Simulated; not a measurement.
**Si: Tl on a Si site**

Aim: make a Tl on a Si site in a supercell of 32 atoms of Si, relax it, in the charges 0, -1, and find its formation energy, moment and surroundings.

Method: DFT PBE, scalar-relativistic, plane waves, PAW.

### Step 1. The starting structure

The structure is cubic, space group Fd-3m (No. 227). The conventional cell has a = 5.444 Å, b = 5.444 Å, c = 5.444 Å, α = 90.00°, β = 90.00°, γ = 90.00°. Si (site symmetry -43m) has 4 Si at 2.36 Å as nearest neighbours.

As a file:

```xyz
2
Lattice="0.0000 2.7219 2.7219 2.7219 0.0000 2.7219 2.7219 2.7219 0.0000" Properties=species:S:1:pos:R:3 pbc="T T T"
Si    4.0828    4.0828    4.0828
Si    2.7219    2.7219    2.7219
```

Source of the structure: the Materials Project (structure only).

### Step 2. A first look at the start

Input file input.yaml:

```yaml
crystal:
  lattice:
    - [0.0, 2.72185119, 2.72185119]
    - [2.72185119, 0.0, 2.72185119]
    - [2.72185119, 2.72185119, 0.0]
  atoms:
    - { symbol: Si, position: [0.75, 0.75, 0.75] }
    - { symbol: Si, position: [0.5, 0.5, 0.5] }
basis:
  ecutwfc: 420
kpoints:
  mp_grid: { grid: [6, 6, 6] }
hamiltonian:
  xc: pbe
scf:
  occupations: { method: gaussian, width: 0.1 }
output:
  forces: true
  stress: true
  eigenvalues: true
```

The run is started by

```sh
> dft run input.yaml --threads 4 --pin off --max-ram 8192MiB --backend cpu --events-out ev --progress --plain --runs-dir out
```

Log (excerpt; [...] marks lines left out):

```text
[...]
SCF converged after 6 iterations
Free energy (F): -1271.594045 eV
[...]
E sigma→0 (E₀):  -1271.594045 eV
Fermi energy:    6.515569 eV
[...]
--- Forces (eV/Å), atoms counted from 1 ---
  atom   1  Si     0.00000000    -0.00000000     0.00000000
  atom   2  Si     0.00000000    -0.00000000    -0.00000000
[...]
--- Stress (GPa, compression-positive) ---
        1.405458      -0.000000      -0.000000
       -0.000000       1.405458       0.000000
        0.000000      -0.000000       1.405458
  P = ⅓ Tr σ = 1.4055 GPa (14.055 kbar)
--- Band table (eV; the first three rows and the last of 16) ---
  k-point 0: bands = ["-5.7515", "6.1624", "6.1624", "6.1624", "8.7170", "8.7170", "8.7170", "9.4446"]
[...]
```

Run time: 0.53 s. Hardware: 4 threads of Intel Xeon at 2.70GHz, shared host; peak memory 0.29 GiB.

Read-out: pressure 1.4 GPa, largest force 0.00 eV/Å, gap on this mesh 0.72 eV. The gap decides the next run's mesh: 8×8×8 points and a smearing of 0.02 eV.

### Step 3. The relaxation

Changes to input.yaml since step 2:

```diff
@@ -11,3 +11,3 @@
 kpoints:
-  mp_grid: { grid: [6, 6, 6] }
+  mp_grid: { grid: [8, 8, 8] }
 hamiltonian:
@@ -15,3 +15,3 @@
 scf:
-  occupations: { method: gaussian, width: 0.1 }
+  occupations: { method: gaussian, width: 0.02 }
 output:
@@ -20 +20,6 @@
   eigenvalues: true
+relax:
+  adjacent_minimum: "off"
+  f_tol: 0.005
+  max_steps: 80
+  cell: { stress_tol: 0.05 }
```

The run is started by

```sh
> dft run input.yaml --threads 4 --pin off --max-ram 8192MiB --backend cpu --events-out ev --progress --plain --runs-dir out
```

Log:

```text
Warning: RAYON_NUM_THREADS=4 ignored (pool sized by the plan → 4); use --threads N
Engine: dft, x86_64-unknown-linux-gnu
Pseudopotentials: kind: paw
Pseudopotential: Si, paw, valence charge 4, recommended cutoff 420 eV (normal), Si.paw
Functional definition: PBE
  parameter kappa = 0.804
  parameter beta = 0.06672455060314922
  exchange = pbe_x(kappa = kappa, mu = beta*pi^2/3)
  correlation = pbe_c(beta = beta)
Crystal: 2 atoms, lattice volume = 40.330 Å³
Basis set: ecut = 420 eV, 749 PW (Γ), exchange–correlation on 54×54×54 points (8 copies of the dense FFT grid, shifted against one another)
Bands: 8, of which v1, the nominal top of the filled ones, is band 4 counted from 1 (3 counted from 0)
Symmetry: 48 space group operations
Space group: Fd-3m (ITA 227), of the structure as read, at distance tolerance 3.4e-5 Å
k-points: 29 of 512
Non-local potential: Si, projectors of the file, l = 0: 2, l = 1: 2, l = 2: 2
PAW form: soft (Blöchl's): semilocal exchange-correlation on the pseudo side does not see the compensation charge
PAW one-centre angular grid: Si, 110 points (default); XC on 64 Gauss nodes
Initial density: superposition of atomic densities (neutral atoms: chi_scale 0, normalization atom), corrected by the library's trained network
Initial wavefunctions: pseudopotential atomic-orbital guess
Functional: x = pbe(κ = 0.804, μ = 0.2195149727645171), c = pbe(β = 0.06672455060314922)
SCF iter   1: F=—  HF=-1271.613621 eV  |F-HF|=—  |Δ(HF+E_count)|=         —  Δρ=1.14e-3  dr2=2.88e-4  ethr=1.77e-3  ⟨swp⟩=6.2  Hψ=2108  notcnv=0
preconditioner: auto → none  [insulator: Δε(μ)=0.625 eV  Ē_g=9.448 eV  σ=0.020 eV  W_gap=1.00  n_scr=8 (ndim 8)  ℏωp=16.5 eV  f_vac=0.000  D(μ)=0.00/eV (n_scr^D=0)  ε∞_Penn≈4.1]
SCF iter   2: F=—  HF=-1271.613993 eV  |F-HF|=—  |Δ(HF+E_count)|=   3.71e-4  Δρ=4.77e-4  dr2=4.71e-5  ethr=3.60e-6  ⟨swp⟩=2.1  Hψ=603  notcnv=0
SCF iter   3: F=—  HF=-1271.614035 eV  |F-HF|=—  |Δ(HF+E_count)|=   4.24e-5  Δρ=9.18e-5  dr2=2.16e-6  ethr=5.89e-7  ⟨swp⟩=2.1  Hψ=349  notcnv=0
SCF iter   4: F=—  HF=-1271.614036 eV  |F-HF|=—  |Δ(HF+E_count)|=   1.30e-6  Δρ=1.99e-5  dr2=1.20e-7  ethr=2.70e-8  ⟨swp⟩=2.0  Hψ=348  notcnv=0
iter 5 did not close the SCF: its close was put off for the readings that it lacked (scf_convergence_deferred on its scf_iter line)
SCF iter   5: F=-1271.614036 eV  HF=-1271.614036 eV  |F-HF|=8.12e-10  |Δ(HF+E_count)|=   2.68e-8  Δρ=2.52e-6  dr2=1.16e-9  ethr=1.50e-9  ⟨swp⟩=2.0  Hψ=348  notcnv=0
SCF iter   6: F=-1271.614036 eV  HF=-1271.614036 eV  |F-HF|=4.55e-12  |Δ(HF+E_count)|=  7.71e-10  Δρ=3.11e-7  dr2=2.45e-11  ethr=1.45e-11  ⟨swp⟩=1.1  Hψ=710  notcnv=0
SCF 1 converged in 6 iterations: F = -1271.614036 eV  dr2 = 2.45e-11
relax step   1: F+E_penalty+E_count = -1271.61403627 eV  Δ(F+E_penalty+E_count) = +0.000e0 eV  max|allowed force component| = 1.388e-17 eV/Å  Δτ_max = 0.0000 Å  P = +1.343 GPa  Ω = 40.330 Å³  (6 SCF iters, dr2 threshold 1.00e-7 eV, accepted)
[... 11 lines left out ...]
relax step   2: F+E_penalty+E_count = -1271.61628412 eV  Δ(F+E_penalty+E_count) = -2.248e-3 eV  max|allowed force component| = 6.245e-17 eV/Å  Δτ_max = 0.0000 Å  P = +0.318 GPa  Ω = 40.778 Å³  energy of the carried Pulay correction = -6.220e-5 eV  (4 SCF iters, dr2 threshold 2.00e-7 eV, accepted)
[... 7 lines left out ...]
relax step   3: F+E_penalty+E_count = -1271.61640766 eV  Δ(F+E_penalty+E_count) = -1.235e-4 eV  max|allowed force component| = 9.252e-17 eV/Å  Δτ_max = 0.0000 Å  P = +0.007 GPa  Ω = 40.919 Å³  energy of the carried Pulay correction = -8.164e-5 eV  (3 SCF iters, dr2 threshold 2.00e-7 eV, accepted)
[... 8 lines left out ...]
relax step   4: F+E_penalty+E_count = -1271.61649663 eV  Δ(F+E_penalty+E_count) = -8.897e-5 eV  max|allowed force component| = 2.776e-17 eV/Å  Δτ_max = 0.0000 Å  P = +0.012 GPa  Ω = 40.919 Å³  stress off target by 1.15e-2 GPa  SCF on the basis re-selected at this cell (its energy is not comparable with the rows above)  (4 SCF iters)
basis re-selected at this cell: Δ(F+E_penalty+E_count) = -8.897e-5 eV, ΔP = +0.004 GPa vs the last step (what re-selecting the basis moved, of the pressure what is left beyond the Pulay correction that the steps carried, after the strain that the cell walked since its last selection, with what the two solves' SCF thresholds leave and, on support functions, any second-order correction that the steps lacked; it is no measure of the basis error at this ecutwfc). This SCF's stress stands 1.15e-2 GPa from its target on what of the cell is left free (relax.cell.stress_tol is 5.00e-2 GPa) and its largest allowed force component is 2.78e-17 eV/Å (relax.f_tol is 5.00e-3 eV/Å): within both
SCF converged after 4 iterations
Free energy (F): -1271.616497 eV
Harris-Foulkes:  -1271.616497 eV  (|F-HF|=8.64e-12)
Internal energy: -1271.616497 eV  (E = F + TS)
E sigma→0 (E₀):  -1271.616497 eV
Fermi energy:    6.329239 eV
--- Per-component energies (eV) ---
  E_band       = 8.031159
  E_kinetic    = 80.156527
  E_local      = -56.161367  (includes V_loc(G=0)·N_el)
  E_nonlocal   = 51.743674
  E_hartree    = 15.187325
  E_xc         = -110.122673
  E_vxc        = -93.154806  (∫ρ·V_xc dr)
  E_paw        = -1025.533991  (= ΣΔE_a)
  E_vpaw       = -4.927528  (= ΣTr[D̂ρ^β])
  E_aug_tail   = 0.000013  (compensation charges beyond the density's cutoff)
  E_ewald      = -226.886004
  E_smearing   = -0.000000  (= −TS)
  E_closure    = 0.000000  (closes the sum)
  Σ components = -1271.616497   (vs F -1271.616497, Δ=0.00e0)
--- Forces (eV/Å), atoms counted from 1 ---
  atom   1  Si     0.00000000     0.00000000     0.00000000
  atom   2  Si    -0.00000000    -0.00000000    -0.00000000
  max |Σ_I F_I| component: 6.94e-18 eV/Å
--- Stress (GPa, compression-positive) ---
        0.011541      -0.000000      -0.000000
       -0.000000       0.011541      -0.000000
       -0.000000      -0.000000       0.011541
  P = ⅓ Tr σ = 0.0115 GPa (0.115 kbar)
--- Band table (eV; the first three rows and the last of 29) ---
  k-point 0: bands = ["-5.8086", "6.0052", "6.0052", "6.0052", "8.5564", "8.5564", "8.5564", "9.1216"]
  k-point 1: bands = ["-5.6083", "4.4126", "5.7223", "5.7223", "8.4404", "8.9720", "8.9720", "10.5251"]
  k-point 2: bands = ["-5.0242", "2.1175", "5.2593", "5.2593", "7.9566", "9.4903", "9.4903", "12.7442"]
  k-point 28: bands = ["-1.5884", "-1.5884", "2.2449", "2.2449", "10.2743", "10.2743", "10.9285", "10.9285"]
--- Relaxed structure (3 steps of the walk, 3 accepted, 1 SCFs on fresh bases) ---
  F+E_penalty+E_count = -1271.61649663 eV   max|allowed force component| = 2.776e-17 eV/Å   (the final SCF, on the basis selected at the relaxed cell)
  cell:  # Å, volume = 40.9189 Å³
    - [-1.1209818472370299e-33, 2.7350468812230857, 2.7350468812230857]
    - [2.7350468812230857, -9.299053960034451e-34, 2.7350468812230857]
    - [2.7350468812230857, 2.7350468812230857, 2.5476860164477946e-34]
  atoms:
    - { symbol: Si, position: [0.7499999999999999, 0.7499999999999999, 0.7499999999999999] }
    - { symbol: Si, position: [0.5, 0.5, 0.5] }
```

Wall time 1.8 s (4 threads of Intel Xeon at 2.70GHz, shared host); peak memory 0.32 GiB.

The steps of the relaxation:

```
step  E - E(step 1) (eV/cell)  largest force component (eV/Å)  pressure (GPa)  volume (Å³)
   1                   0.0000                          0.0000            1.34        40.33
   2                  -0.0022                          0.0000            0.32        40.78
   3                  -0.0024                          0.0000            0.01        40.92
   4                  -0.0025                          0.0000            0.01        40.92
```

Step 1 is the start. Step 4 repeats the geometry before it on a plane-wave basis chosen anew for that cell, so its energy need not be comparable with the rows above.

Lengths and angles in the start's conventional setting:

|  | before | after | change |
| --- | --- | --- | --- |
| a (Å) | 5.444 | 5.470 | +0.5 % |
| b (Å) | 5.444 | 5.470 | +0.5 % |
| c (Å) | 5.444 | 5.470 | +0.5 % |
| volume (Å³/atom) | 20.16 | 20.46 | +1.5 % |
| shortest distance (Å) | 2.357 | 2.369 | +0.5 % |
| space group (0.01 Å) | Fd-3m | Fd-3m | same |

Forces and stress were held to the start's 48 operations: a distortion of lower symmetry was not tested.

### Step 4. A run with other settings

Changes to input.yaml since step 3:

```diff
@@ -16,6 +16,7 @@
   occupations: { method: gaussian, width: 0.02 }
+  max_iter: 50
 output:
   forces: true
+  eigenvalues: true
   stress: true
-  eigenvalues: true
 relax:
@@ -25 +26,4 @@
   cell: { stress_tol: 0.05 }
+magnetization:
+  spin_polarized: true
+  initial_magnetization: 7
```

The run is started by

```sh
> dft run input.yaml --threads 4 --pin off --max-ram 8192MiB --backend cpu --events-out ev --progress --plain --runs-dir out
```

Log (excerpt; [...] marks lines left out):

```text
Warning: RAYON_NUM_THREADS=4 ignored (pool sized by the plan → 4); use --threads N
[...]
[... 3 set-up lines as earlier in the session ...]
[...]
Crystal: 2 atoms, lattice volume = 40.330 Å³
Basis set: ecut = 420 eV, 749 PW (Γ), exchange–correlation on 54×54×54 points (8 copies of the dense FFT grid, shifted against one another)
Bands: 12, of which v1, the nominal top of the filled ones, is band 4 counted from 1 (3 counted from 0)
[... 1 set-up line as earlier in the session ...]
[...]
WARN: the starting moments were not kept: the SCF closed with an absolute magnetisation of 1.7e-6 μB, where they sum to 7 μB in size (2 sites). That is at most 0.1 of that sum. Measured as dr2_m measures the in/out step, that magnetisation stands 2.4e-13 eV from none, at or under the [...]
--- Relaxed structure (3 steps of the walk, 3 accepted, 1 SCFs on fresh bases) ---
  F+E_penalty+E_count = -1271.61649662 eV   max|allowed force component| = 2.313e-17 eV/Å   (the final SCF, on the basis selected at the relaxed cell)
  cell:  # Å, volume = 40.9190 Å³
    - [-1.2738430082238973e-34, 2.735048881433077, 2.735048881433077]
    - [2.735048881433077, 1.019074406579118e-33, 2.735048881433077]
    - [2.735048881433077, 2.735048881433077, -1.528611609868677e-34]
  atoms:
    - { symbol: Si, position: [0.7499999999999998, 0.7499999999999998, 0.7499999999999998] }
    - { symbol: Si, position: [0.49999999999999994, 0.49999999999999994, 0.49999999999999994] }
```

Run time: 3.9 s. Hardware: 4 threads of Intel Xeon at 2.70GHz, shared host; peak memory 0.33 GiB.

### Step 5. A look at that input

This run ends as converged, with warnings (seeded moment not kept). Its log warns: «the starting moments were not kept: the SCF closed with an absolute magnetisation of 1.7e-6 μB, where they sum to 7 μB in size (2 sites) ...»

The suspect setting: magnetization.spin_polarized is true; magnetization.initial_magnetization is 7. The risk: unrealistic starting moment. The run ends with a total moment of 0.00 μB. Here it did no harm, as the sound run's energy shows (within 1 meV an atom).

The way back: delete magnetization.spin_polarized and magnetization.initial_magnetization (the default then holds).

| run | ending | energy change | pressure (GPa) | gap (eV) | force (eV/Å) | cycles | time |
| --- | --- | --- | --- | --- | --- | --- | --- |
| step 3 | converged | 0 | 0.0 | 0.65 | 0.00 | - | 1.8 s |
| altered | converged | 0.0 meV/atom | 0.0 | 0.65 | 0.00 | - | 3.9 s |

With the changed spin polarisation the energy stays within 0.5 meV/atom: no moment survives, so both runs end on the same non-magnetic state.

### Step 6. Band edges over the zone of the host

Input file input.yaml:

```yaml
crystal:
  lattice:
    - [0.0, 2.7350468812, 2.7350468812]
    - [2.7350468812, 0.0, 2.7350468812]
    - [2.7350468812, 2.7350468812, 0.0]
  atoms:
    - { symbol: Si, position: [0.75, 0.75, 0.75] }
    - { symbol: Si, position: [0.5, 0.5, 0.5] }
basis:
  ecutwfc: 420
  xc_grid: 2
kpoints:
  mp_grid: { grid: [8, 8, 8] }
  band_path: { path: [VBM, CBM], npoints: 2 }
hamiltonian:
  xc: pbe
scf:
  occupations: { method: gaussian, width: 0.01 }
output:
  forces: true
  stress: true
  eigenvalues: true
```

The run is started by

```sh
> dft run input.yaml --threads 4 --pin off --max-ram 8192MiB --backend cpu --events-out ev --progress --plain --runs-dir out
```

Log (excerpt; [...] marks lines left out):

```text
[...]
SCF converged after 6 iterations
Free energy (F): -1271.616497 eV
[...]
E sigma→0 (E₀):  -1271.616497 eV
Fermi energy:    6.329399 eV
[...]
--- Forces (eV/Å), atoms counted from 1 ---
  atom   1  Si    -0.00000000     0.00000000     0.00000000
  atom   2  Si     0.00000000     0.00000000     0.00000000
[...]
--- Stress (GPa, compression-positive) ---
        0.011548      -0.000000      -0.000000
       -0.000000       0.011548      -0.000000
        0.000000       0.000000       0.011548
  P = ⅓ Tr σ = 0.0115 GPa (0.115 kbar)
--- Band table (eV; the first three rows and the last of 29) ---
  k-point 0: bands = ["-5.8086", "6.0052", "6.0052", "6.0052", "8.5564", "8.5564", "8.5564", "9.1216"]
[...]
```

Run time: 1.5 s. Hardware: 4 threads of Intel Xeon at 2.70GHz, shared host; peak memory 0.3 GiB.

bands.tsv puts the valence top at k = (0.000, 0.000, 0.000) and the conduction bottom at (0.000, 0.419, 0.419) (fractions of the reciprocal vectors), 0.608 eV apart.

(Continued in part 2 of 4.)
